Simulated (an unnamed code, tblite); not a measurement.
**Ti(NMeEt)F3 (C₃H₈F₃NTi): spin states and exact exchange**

Is the singlet the ground state of Ti(NMeEt)F3 (C₃H₈F₃NTi)? Other spin states are computed and compared level by level.

Computed with the unnamed code, Gaussian basis. Level: as each input shows.


2 further runs of the same task are left out: 2 set aside as unsound or not needed.

### 1 The structure

The singlet was relaxed beforehand with PBE0-D4/def2-SVP.

16 atoms, charge 0, spin multiplicity 1.

Atoms are counted from 1 here; the program's logs count them from 0.

Angles: N2–Ti1–C4 28.6°, N2–Ti1–F14 107.0°, N2–Ti1–F15 107.4°, N2–Ti1–F16 108.0°, C4–Ti1–F14 90.9°, C4–Ti1–F15 136.0°, C4–Ti1–F16 91.3°, F14–Ti1–F15 113.0°, F14–Ti1–F16 107.4°, F15–Ti1–F16 113.8°, Ti1–N2–C3 128.1°, Ti1–N2–C4 114.2°, C3–N2–C4 117.7°, N2–C3–H6 111.0°, N2–C3–H7 112.1°, N2–C3–H8 110.1°, H6–C3–H7 107.8°, H6–C3–H8 108.0° and more.

As a file:

```xyz
16
charge 0, multiplicity 1
Ti   -0.3008    0.5333   -1.9479
N    -0.1927    0.5190   -0.1189
C     0.3002    1.5569    0.7494
C    -0.6127   -0.7301    0.4927
C     0.5395   -1.6053    0.9617
H    -0.4650    1.8476    1.4931
H     1.2043    1.2422    1.3011
H     0.5604    2.4490    0.1617
H    -1.3038   -0.5044    1.3278
H    -1.2214   -1.2888   -0.2425
H     0.1602   -2.5409    1.3992
H     1.1923   -1.8594    0.1132
H     1.1479   -1.1018    1.7280
F     0.7051   -0.7825   -2.5322
F     0.2433    2.0998   -2.4897
F    -1.9568    0.1656   -2.3966
```

No spin-orbit coupling is included.

### 2 Relaxing the triplet

The input, in.yaml:

```yaml
crystal:
  periodic: [false, false, false]
  atoms:
    - {symbol: Ti, position_ang: [-0.300833, 0.533278, -1.947908]}
    - {symbol: N, position_ang: [-0.192705, 0.519011, -0.118911]}
    - {symbol: C, position_ang: [0.300248, 1.556860, 0.749436]}
    - {symbol: C, position_ang: [-0.612729, -0.730134, 0.492688]}
    - {symbol: C, position_ang: [0.539529, -1.605292, 0.961653]}
    - {symbol: H, position_ang: [-0.465028, 1.847607, 1.493084]}
    - {symbol: H, position_ang: [1.204340, 1.242224, 1.301076]}
    - {symbol: H, position_ang: [0.560380, 2.448974, 0.161697]}
    - {symbol: H, position_ang: [-1.303782, -0.504445, 1.327763]}
    - {symbol: H, position_ang: [-1.221449, -1.288836, -0.242499]}
    - {symbol: H, position_ang: [0.160238, -2.540930, 1.399230]}
    - {symbol: H, position_ang: [1.192286, -1.859411, 0.113210]}
    - {symbol: H, position_ang: [1.147899, -1.101808, 1.727962]}
    - {symbol: F, position_ang: [0.705115, -0.782500, -2.532158]}
    - {symbol: F, position_ang: [0.243326, 2.099808, -2.489668]}
    - {symbol: F, position_ang: [-1.956845, 0.165606, -2.396645]}
basis:
  gaussian: {orbitals: def2-SVP}
magnetization: {spin_polarized: true, initial_magnetization: 2}
hamiltonian: {xc: pbe0, dispersion: d4}
scf: {lower_state_search: "off"}
output: {orbitals: {seedname: orbitals}}
relax: {f_tol: 0.02, max_steps: 100}
```

Started as:

```
$ dft run in.yaml --threads 4 --pin off --events-out ev --progress --plain --max-ram 4787MiB
```

Output, cut to the lines that bear on the results:

```text
Functional definition: PBE0
  name "PBE0"
  cite "Adamo & Barone, J. Chem. Phys. 110, 6158 (1999) doi:10.1063/1.478522"
  cite "Perdew, Burke & Ernzerhof, Phys. Rev. Lett. 77, 3865 (1996) doi:10.1103/PhysRevLett.77.3865"
  parent pbe
[...]
1920 factors; integrals over basis functions are off by at most 2.4e-4 eV
[...]
mean field -35969.29707004 eV, -1321.8472864587 hartree, gradient 4.8e-6 eV, S^2 2.005017; 0 other end points of the search recorded, 0 dependent functions left out
[...]
reference -35969.29714048 eV, -1321.8472890475 hartree; 42, 40 occupied and 127, 129 virtual orbitals, 1920 factors
relax step   1: F+E_penalty+E_count = -35969.63011108 eV  Δ(F+E_penalty+E_count) = +0.000e0 eV  max|allowed force component| = 5.766e0 eV/Å  Δτ_max = 0.0000 Å  (30 SCF iters, accepted)
[...]
relax step   5: F+E_penalty+E_count = -35970.91576384 eV  Δ(F+E_penalty+E_count) = -3.495e-2 eV  max|allowed force component| = 2.853e-1 eV/Å  Δτ_max = 0.1654 Å  (40 SCF iters, accepted)
[...]
relax step   9: F+E_penalty+E_count = -35970.94264814 eV  Δ(F+E_penalty+E_count) = -4.414e-3 eV  max|allowed force component| = 2.316e-2 eV/Å  Δτ_max = 0.0490 Å  (39 SCF iters, accepted)
[...]
relax step  13: F+E_penalty+E_count = -35970.94750878 eV  Δ(F+E_penalty+E_count) = -9.268e-4 eV  max|allowed force component| = 2.548e-2 eV/Å  Δτ_max = 0.0441 Å  (37 SCF iters, accepted)
[...]
Atom 1 at    -0.298868     0.453399    -0.002820 Å, force     0.002186     0.002105     0.000170 eV/Å
Atom 2 at     0.049485     1.637970     0.710513 Å, force     0.000423     0.002803     0.011396 eV/Å
Atom 3 at    -0.590303    -0.721939     0.767113 Å, force     0.002947    -0.000129    -0.002550 eV/Å
Atom 4 at     0.613046    -1.670213     0.745616 Å, force    -0.002085     0.001451     0.001129 eV/Å
Atom 5 at    -0.879165     2.110798     1.092005 Å, force     0.009634    -0.004276    -0.004939 eV/Å
Atom 6 at     0.674756     1.412286     1.593574 Å, force    -0.006670     0.002257    -0.007160 eV/Å
Atom 7 at     0.551270     2.339811     0.030648 Å, force    -0.006216    -0.005441     0.002429 eV/Å
Atom 8 at    -0.863386    -0.459355     1.804674 Å, force     0.001668    -0.000922     0.000217 eV/Å
Atom 9 at    -1.454022    -1.225076     0.298714 Å, force    -0.001694     0.000396    -0.000941 eV/Å
Atom 10 at     0.352906    -2.602541     1.266638 Å, force    -0.000401    -0.000176    -0.000063 eV/Å
Atom 11 at     0.898957    -1.897667    -0.291383 Å, force    -0.002198     0.000754     0.000223 eV/Å
Atom 12 at     1.476853    -1.217808     1.254860 Å, force     0.002118     0.000987     0.001055 eV/Å
Atom 13 at     0.869680    -1.000796    -2.428129 Å, force     0.000805    -0.001332    -0.002215 eV/Å
Atom 14 at     0.768267     1.949702    -2.159129 Å, force    -0.000473    -0.000965    -0.003363 eV/Å
Atom 15 at    -1.951148     0.481062    -2.537700 Å, force     0.003118     0.000449    -0.001715 eV/Å
Dipole moment:    -0.165498    -0.159223     1.113612 e Å
Checks for a lower state left out: stability, starts, cluster_reference, orbital_swaps, neighbouring_geometries, increment
```

Run time: 2.4 min. Hardware: 4 threads of Arm Neoverse V2, shared host; peak memory 0.71 GiB.

Step by step: (the energy doesn't fall at every step)

| step | energy from step 1 (eV) | largest force component (eV/Å) |
| --- | --- | --- |
| 1 | 0.0000 | 5.7657 |
| 2 | -0.9865 | 2.5074 |
| 3 | -1.2085 | 0.7642 |
| 4 | -1.2507 | 0.3447 |
| 5 | -1.2857 | 0.2853 |
| 6 | -1.3000 | 0.3303 |
| 7 | -1.3081 | 0.1812 |
| 8 | -1.3070 | 0.1336 |
| 9 | -1.3125 | 0.0232 |
| 10 | -1.3148 | 0.0422 |
| 11 | -1.3158 | 0.0573 |
| 12 | -1.3165 | 0.0422 |
| 13 | -1.3174 | 0.0255 |
| 14 | -1.3181 | 0.0649 |
| 15 | -1.3185 | 0.0461 |
| 16 | -1.3189 | 0.0205 |
| 17 | -1.3190 | 0.0220 |
| 18 | -1.3191 | 0.0114 |

Distances of close pairs at the start and the end, largest changes first:

```
   bond  before (Å)  after (Å)  change (Å)
 Ti1–C4       2.766      3.147      +0.381
 Ti1–N2       1.832      2.144      +0.312
Ti1–F15       1.745      1.828      +0.084
Ti1–F14       1.756      1.804      +0.048
Ti1–F16       1.755      1.778      +0.023
  N2–C4       1.453      1.435      -0.018
  N2–C3       1.440      1.426      -0.014
  C4–C5       1.521      1.532      +0.011
```

Contacts that opened: Ti1–C4 2.77 to 3.15 Å.

### 3 Triplet, first pass, PBE-D4/def2-SVP

start.molden holds the orbitals of an earlier run on this state, given as this run's starting guess.

The input, in.yaml:

```yaml
crystal:
  periodic: [false, false, false]
  atoms:
    - {symbol: Ti, position_ang: [-0.218339, 0.410379, -2.145184]}
    - {symbol: N, position_ang: [-0.298868, 0.453399, -0.002820]}
    - {symbol: C, position_ang: [0.049485, 1.637970, 0.710513]}
    - {symbol: C, position_ang: [-0.590303, -0.721939, 0.767113]}
    - {symbol: C, position_ang: [0.613046, -1.670213, 0.745616]}
    - {symbol: H, position_ang: [-0.879165, 2.110798, 1.092005]}
    - {symbol: H, position_ang: [0.674756, 1.412286, 1.593574]}
    - {symbol: H, position_ang: [0.551270, 2.339811, 0.030648]}
    - {symbol: H, position_ang: [-0.863386, -0.459355, 1.804674]}
    - {symbol: H, position_ang: [-1.454022, -1.225076, 0.298714]}
    - {symbol: H, position_ang: [0.352906, -2.602541, 1.266638]}
    - {symbol: H, position_ang: [0.898957, -1.897667, -0.291383]}
    - {symbol: H, position_ang: [1.476853, -1.217808, 1.254860]}
    - {symbol: F, position_ang: [0.869680, -1.000796, -2.428129]}
    - {symbol: F, position_ang: [0.768267, 1.949702, -2.159129]}
    - {symbol: F, position_ang: [-1.951148, 0.481062, -2.537700]}
basis:
  gaussian: {orbitals: def2-SVP, initial_orbitals: start.molden}
magnetization: {spin_polarized: true, initial_magnetization: 2}
hamiltonian: {xc: pbe, dispersion: d4}
output: {orbitals: {seedname: orbitals}}
```

Same command.

Output:

```text
Functional definition: PBE
  name "PBE"
  cite "Perdew, Burke & Ernzerhof, Phys. Rev. Lett. 77, 3865 (1996) doi:10.1103/PhysRevLett.77.3865"
  parent pbe
  parameter kappa = 0.804
  parameter beta = 0.06672455060314922
  exchange = pbe_x(kappa = kappa, mu = beta*pi^2/3)
  correlation = pbe_c(beta = beta)
1934 factors; their error is unknown
mean field evaluation 1: about -35969.2805 eV, gradient 6.2e0 eV
mean field evaluation 2: about -35969.5474 eV, gradient 3.4e-1 eV
mean field evaluation 4: about -35969.4522 eV, gradient 1.2e-2 eV
mean field evaluation 8: about -35969.4522 eV, gradient 2.2e-5 eV
mean field evaluation 16: about -35966.9124 eV, gradient 2.6e1 eV
mean field evaluation 32: about -35969.4522 eV, gradient 6.8e-4 eV
mean field -35969.45218618 eV, -1321.8529868716 hartree, gradient 2.4e-5 eV, S^2 2.003944; 8 other end points of the search recorded, 0 dependent functions left out
reference -35969.45227378 eV, -1321.8529900911 hartree; 42, 40 occupied and 127, 129 virtual orbitals, 1934 factors
Total energy: -35969.82923171 eV, -1321.8668430395 hartree
```

Wall time 15 s (4 threads of Arm Neoverse V2, shared host).

Report: HOMO -2.35 eV, LUMO -5.08 eV (over both spins; with the spin held, an empty level of the minority spin lies below the top filled one); ⟨S²⟩ 2.004 (pure: 2.00).

### 4 Triplet, GFN1-xTB

Tight binding, by tblite at 300 K electronic temperature and without a spin-polarisation term:

```python
tblite.interface.Calculator('GFN1-xTB', numbers, positions, charge=0, uhf=2).singlepoint()
```

Energy -832.6732 eV.

### 5 Triplet, GFN2-xTB

Tight binding, by tblite at 300 K electronic temperature and without a spin-polarisation term:

```python
tblite.interface.Calculator('GFN2-xTB', numbers, positions, charge=0, uhf=2).singlepoint()
```

Energy -800.6921 eV.

### 6 Triplet, PBE0-D4/def2-TZVP

Changes to in.yaml since step 3:

```diff
@@ -20,5 +20,6 @@
 basis:
-  gaussian: {orbitals: def2-SVP, initial_orbitals: start.molden}
+  gaussian: {orbitals: def2-TZVP, initial_orbitals: start.molden}
 magnetization: {spin_polarized: true, initial_magnetization: 2}
-hamiltonian: {xc: pbe, dispersion: d4}
+hamiltonian: {xc: pbe0, dispersion: d4}
+scf: {omitted_lower_state_checks: [starts]}
 output: {orbitals: {seedname: orbitals}}
```

Same command.

Output:

```text
Functional definition: PBE0
  name "PBE0"
  cite "Adamo & Barone, J. Chem. Phys. 110, 6158 (1999) doi:10.1063/1.478522"
  cite "Perdew, Burke & Ernzerhof, Phys. Rev. Lett. 77, 3865 (1996) doi:10.1103/PhysRevLett.77.3865"
  parent pbe
  parameter a = 0.25
  parameter kappa = 0.804
  parameter beta = 0.06672455060314922
  exchange = (1 - a)*pbe_x(kappa = kappa, mu = beta*pi^2/3) + a*exact_x
  correlation = pbe_c(beta = beta)
these checks for a lower state are left out or cut short: starts
1981 factors; their error is unknown
mean field evaluation 1: about -35981.8372 eV, gradient 1.6e2 eV
mean field evaluation 2: about -35988.3856 eV, gradient 7.0e0 eV
mean field evaluation 4: about -35988.8886 eV, gradient 5.3e-1 eV
mean field evaluation 8: about -35988.8910 eV, gradient 1.0e-4 eV
mean field -35988.89100004 eV, -1322.5673501048 hartree, gradient 1.6e-5 eV, S^2 2.006264; 0 other end points of the search recorded, 0 dependent functions left out
reference -35988.89104728 eV, -1322.5673518410 hartree; 42, 40 occupied and 268, 270 virtual orbitals, 1981 factors
Total energy: -35989.21374030 eV, -1322.5792105907 hartree
Checks for a lower state left out: starts
```

Run time: 77 s. Hardware: 4 threads of Arm Neoverse V2, shared host; peak memory 1.4 GiB.

Report: HOMO -5.11 eV, LUMO -3.99 eV (over both spins); ⟨S²⟩ 2.006 (pure: 2.00).

### 7 Triplet, PBE-D4/def2-TZVP

Changes to in.yaml since step 6:

```diff
@@ -22,3 +22,3 @@
 magnetization: {spin_polarized: true, initial_magnetization: 2}
-hamiltonian: {xc: pbe0, dispersion: d4}
+hamiltonian: {xc: pbe, dispersion: d4}
 scf: {omitted_lower_state_checks: [starts]}
```

Launched as before.

Output:

```text
Functional definition: PBE
  name "PBE"
  cite "Perdew, Burke & Ernzerhof, Phys. Rev. Lett. 77, 3865 (1996) doi:10.1103/PhysRevLett.77.3865"
  parent pbe
  parameter kappa = 0.804
  parameter beta = 0.06672455060314922
  exchange = pbe_x(kappa = kappa, mu = beta*pi^2/3)
  correlation = pbe_c(beta = beta)
these checks for a lower state are left out or cut short: starts
1928 factors; their error is unknown
mean field evaluation 1: about -35987.6408 eV, gradient 9.9e0 eV
mean field evaluation 2: about -35987.9670 eV, gradient 3.9e-1 eV
mean field evaluation 4: about -35987.9237 eV, gradient 2.5e-2 eV
mean field evaluation 8: about -35987.9237 eV, gradient 1.5e-5 eV
mean field -35987.92370189 eV, -1322.5318025538 hartree, gradient 2.6e-5 eV, S^2 2.004194; 0 other end points of the search recorded, 0 dependent functions left out
reference -35987.92376761 eV, -1322.5318049687 hartree; 42, 40 occupied and 268, 270 virtual orbitals, 1928 factors
Total energy: -35988.30072554 eV, -1322.5456579171 hartree
Checks for a lower state left out: starts
```

Run time: 12 s. Hardware: 4 threads of Arm Neoverse V2, shared host; peak memory 0.65 GiB.

From the report: HOMO -2.72 eV, LUMO -5.26 eV (over both spins; with the spin held, an empty level of the minority spin lies below the top filled one); ⟨S²⟩ 2.004 (pure: 2.00).

### 8 Triplet, r2SCAN-D4/def2-TZVP

Changes to in.yaml since step 7:

```diff
@@ -22,3 +22,3 @@
 magnetization: {spin_polarized: true, initial_magnetization: 2}
-hamiltonian: {xc: pbe, dispersion: d4}
+hamiltonian: {xc: r2scan, dispersion: d4}
 scf: {omitted_lower_state_checks: [starts]}
```

Launched as before.

Output:

```text
Functional definition: r2SCAN
  name "r2SCAN"
  cite "Furness, Kaplan, Ning, Perdew & Sun, J. Phys. Chem. Lett. 11, 8208 (2020) doi:10.1021/acs.jpclett.0c02405"
  cite "Furness, Kaplan, Ning, Perdew & Sun, J. Phys. Chem. Lett. 11, 9248 (2020) doi:10.1021/acs.jpclett.0c03077"
  parent r2scan
  parameter k0 = 0.174
  parameter k1 = 0.065
  parameter a1 = 4.9479
  exchange = r2scan_x(k0 = k0, k1 = k1, a1 = a1)
  correlation = r2scan_c
these checks for a lower state are left out or cut short: starts
1928 factors; their error is unknown
mean field evaluation 1: about -36001.0856 eV, gradient 5.3e0 eV
mean field evaluation 2: about -36001.1924 eV, gradient 1.3e-1 eV
mean field evaluation 4: about -36001.1531 eV, gradient 2.9e-3 eV
mean field evaluation 8: about -36001.1531 eV, gradient 2.1e-5 eV
mean field -36001.15308887 eV, -1323.0179735580 hartree, gradient 2.1e-5 eV, S^2 2.008428; 0 other end points of the search recorded, 0 dependent functions left out
reference -36001.15311355 eV, -1323.0179744651 hartree; 42, 40 occupied and 268, 270 virtual orbitals, 1928 factors
Total energy: -36001.25473828 eV, -1323.0217091048 hartree
Checks for a lower state left out: starts
```

It took 23 s on 4 threads of Arm Neoverse V2, shared host; peak memory 0.74 GiB.

From the report: HOMO -3.25 eV, LUMO -4.74 eV (over both spins; with the spin held, an empty level of the minority spin lies below the top filled one); ⟨S²⟩ 2.008 (pure: 2.00).

### 9 Triplet, B2PLYP/def2-TZVP

Changes to in.yaml since step 8:

```diff
@@ -22,4 +22,3 @@
 magnetization: {spin_polarized: true, initial_magnetization: 2}
-hamiltonian: {xc: r2scan, dispersion: d4}
+hamiltonian: {xc: {name: B2PLYP}}
 scf: {omitted_lower_state_checks: [starts]}
-output: {orbitals: {seedname: orbitals}}
```

Same command.

Output, cut to the lines that bear on the results:

```text
Functional definition: B2PLYP
  name "B2PLYP"
  cite "Grimme, J. Chem. Phys. 124, 034108 (2006) doi:10.1063/1.2148954"
  cite "Becke, Phys. Rev. A 38, 3098 (1988) doi:10.1103/PhysRevA.38.3098"
  cite "Lee, Yang & Parr, Phys. Rev. B 37, 785 (1988) doi:10.1103/PhysRevB.37.785"
[...]
2217 factors; integrals over basis functions are off by at most 1.1e-3 eV
[...]
mean field -35978.59511654 eV, -1322.1889833650 hartree, gradient 2.5e-6 eV, S^2 2.009081; 0 other end points of the search recorded, 0 dependent functions left out
12 core orbitals not correlated: weight in the atoms' cores, before any rotation towards them, 1.000 or more for the frozen orbitals, at most 0.000 for the correlated occupied ones
reference -35978.59532792 eV, -1322.1889911332 hartree; 30, 28 occupied and 268, 270 virtual orbitals, 2217 factors
second order -58.20908287 eV of doubles, -0.00000000 eV of singles
Total energy: -35994.31178029 eV, -1322.7665601050 hartree
Checks for a lower state left out: starts
```

Run time: 44 s. Hardware: 4 threads of Arm Neoverse V2, shared host; peak memory 1.6 GiB.

Report: ⟨S²⟩ 2.009 (pure: 2.00).

### 10 Triplet, revPBE-D4/def2-TZVP

Changes to in.yaml since step 9:

```diff
@@ -22,3 +22,4 @@
 magnetization: {spin_polarized: true, initial_magnetization: 2}
-hamiltonian: {xc: {name: B2PLYP}}
+hamiltonian: {xc: {name: revPBE}, dispersion: d4}
 scf: {omitted_lower_state_checks: [starts]}
+output: {orbitals: {seedname: orbitals}}
```

Same command.

Output:

```text
Functional definition: revPBE
  name "revPBE"
  cite "Zhang & Yang, Phys. Rev. Lett. 80, 890 (1998) doi:10.1103/PhysRevLett.80.890"
  cite "Perdew, Burke & Ernzerhof, Phys. Rev. Lett. 77, 3865 (1996) doi:10.1103/PhysRevLett.77.3865"
  parameter kappa = 1.245
  parameter beta = 0.06672455060314922
  exchange = pbe_x(kappa = kappa, mu = beta*pi^2/3)
  correlation = pbe_c(beta = beta)
these checks for a lower state are left out or cut short: starts
1928 factors; their error is unknown
mean field evaluation 1: about -36000.6204 eV, gradient 1.0e1 eV
mean field evaluation 2: about -36000.8858 eV, gradient 3.6e-1 eV
mean field evaluation 4: about -36000.8413 eV, gradient 1.6e-2 eV
mean field evaluation 8: about -36000.8413 eV, gradient 2.3e-5 eV
mean field -36000.84131611 eV, -1323.0065161205 hartree, gradient 1.3e-5 eV, S^2 2.004538; 0 other end points of the search recorded, 0 dependent functions left out
reference -36000.84139854 eV, -1323.0065191494 hartree; 42, 40 occupied and 268, 270 virtual orbitals, 1928 factors
Total energy: -36001.96941627 eV, -1323.0479730364 hartree
Checks for a lower state left out: starts
```

Run time: 13 s. Hardware: 4 threads of Arm Neoverse V2, shared host; peak memory 0.65 GiB.

HOMO -2.66 eV, LUMO -5.13 eV (over both spins; with the spin held, an empty level of the minority spin lies below the top filled one); ⟨S²⟩ 2.005 (pure: 2.00).

### 11 Triplet, HF/STO-3G

Changes to in.yaml since step 10:

```diff
@@ -20,5 +20,5 @@
 basis:
-  gaussian: {orbitals: def2-TZVP, initial_orbitals: start.molden}
+  gaussian: {orbitals: STO-3G}
 magnetization: {spin_polarized: true, initial_magnetization: 2}
-hamiltonian: {xc: {name: revPBE}, dispersion: d4}
+hamiltonian: {xc: hf}
 scf: {omitted_lower_state_checks: [starts]}
```

Same command.

Output:

```text
Functional definition: HF
  name "HF"
  cite "Fock, Z. Phys. 61, 126 (1930) doi:10.1007/BF01340294"
  parent pbe
  exchange = exact_x
  correlation = 0
these checks for a lower state are left out or cut short: starts
865 factors; integrals over basis functions are off by at most 1.0e-4 eV
mean field evaluation 1: about -35494.6971 eV, gradient 3.1e1 eV
mean field evaluation 2: about -35495.0848 eV, gradient 3.1e1 eV
mean field evaluation 4: about -35503.5152 eV, gradient 3.8e0 eV
mean field evaluation 8: about -35503.9031 eV, gradient 2.7e-1 eV
mean field evaluation 16: about -35503.9144 eV, gradient 2.5e-5 eV
mean field -35503.91443907 eV, -1304.7447902184 hartree, gradient 2.5e-5 eV, S^2 2.015062; 0 other end points of the search recorded, 0 dependent functions left out
reference -35503.91443907 eV, -1304.7447902184 hartree; 42, 40 occupied and 19, 21 virtual orbitals, 865 factors
Total energy: -35503.91443907 eV, -1304.7447902184 hartree
Checks for a lower state left out: starts
```

Wall time 0.85 s (4 threads of Arm Neoverse V2, shared host).

HOMO -1.51 eV, LUMO 4.89 eV (over both spins); ⟨S²⟩ 2.015 (pure: 2.00).

### 12 Triplet, MP2/def2-TZVP

Changes to in.yaml since step 11:

```diff
@@ -20,5 +20,5 @@
 basis:
-  gaussian: {orbitals: STO-3G}
+  gaussian: {orbitals: def2-TZVP, initial_orbitals: start.molden}
 magnetization: {spin_polarized: true, initial_magnetization: 2}
-hamiltonian: {xc: hf}
+correlation: {method: mp2}
 scf: {omitted_lower_state_checks: [starts]}
```

Launched as before.

Output:

```text
Functional definition: HF
  name "HF"
  cite "Fock, Z. Phys. 61, 126 (1930) doi:10.1007/BF01340294"
  parent pbe
  exchange = exact_x
  correlation = 0
these checks for a lower state are left out or cut short: starts
2217 factors; integrals over basis functions are off by at most 1.1e-3 eV
mean field evaluation 1: about -35913.2116 eV, gradient 2.8e1 eV
mean field evaluation 2: about -35915.3875 eV, gradient 2.7e0 eV
mean field evaluation 4: about -35915.4754 eV, gradient 1.7e-1 eV
mean field evaluation 8: about -35915.4756 eV, gradient 7.5e-6 eV
mean field -35915.47560432 eV, -1319.8693840750 hartree, gradient 7.5e-6 eV, S^2 2.015743; 0 other end points of the search recorded, 0 dependent functions left out
12 core orbitals not correlated: weight in the atoms' cores, before any rotation towards them, 1.000 or more for the frozen orbitals, at most 0.000 for the correlated occupied ones
reference -35915.47560432 eV, -1319.8693840750 hartree; 30, 28 occupied and 268, 270 virtual orbitals, 2217 factors
second order -47.73851528 eV of doubles, -0.00000000 eV of singles
Total energy: -35963.21411960 eV, -1321.6237421531 hartree
Checks for a lower state left out: starts
```

It took 27 s on 4 threads of Arm Neoverse V2, shared host; peak memory 1.3 GiB.

Hartree-Fock HOMO -11.66 eV, LUMO 1.13 eV (over both spins); ⟨S²⟩ 2.016 (pure: 2.00).

[end of part 1 of 2]
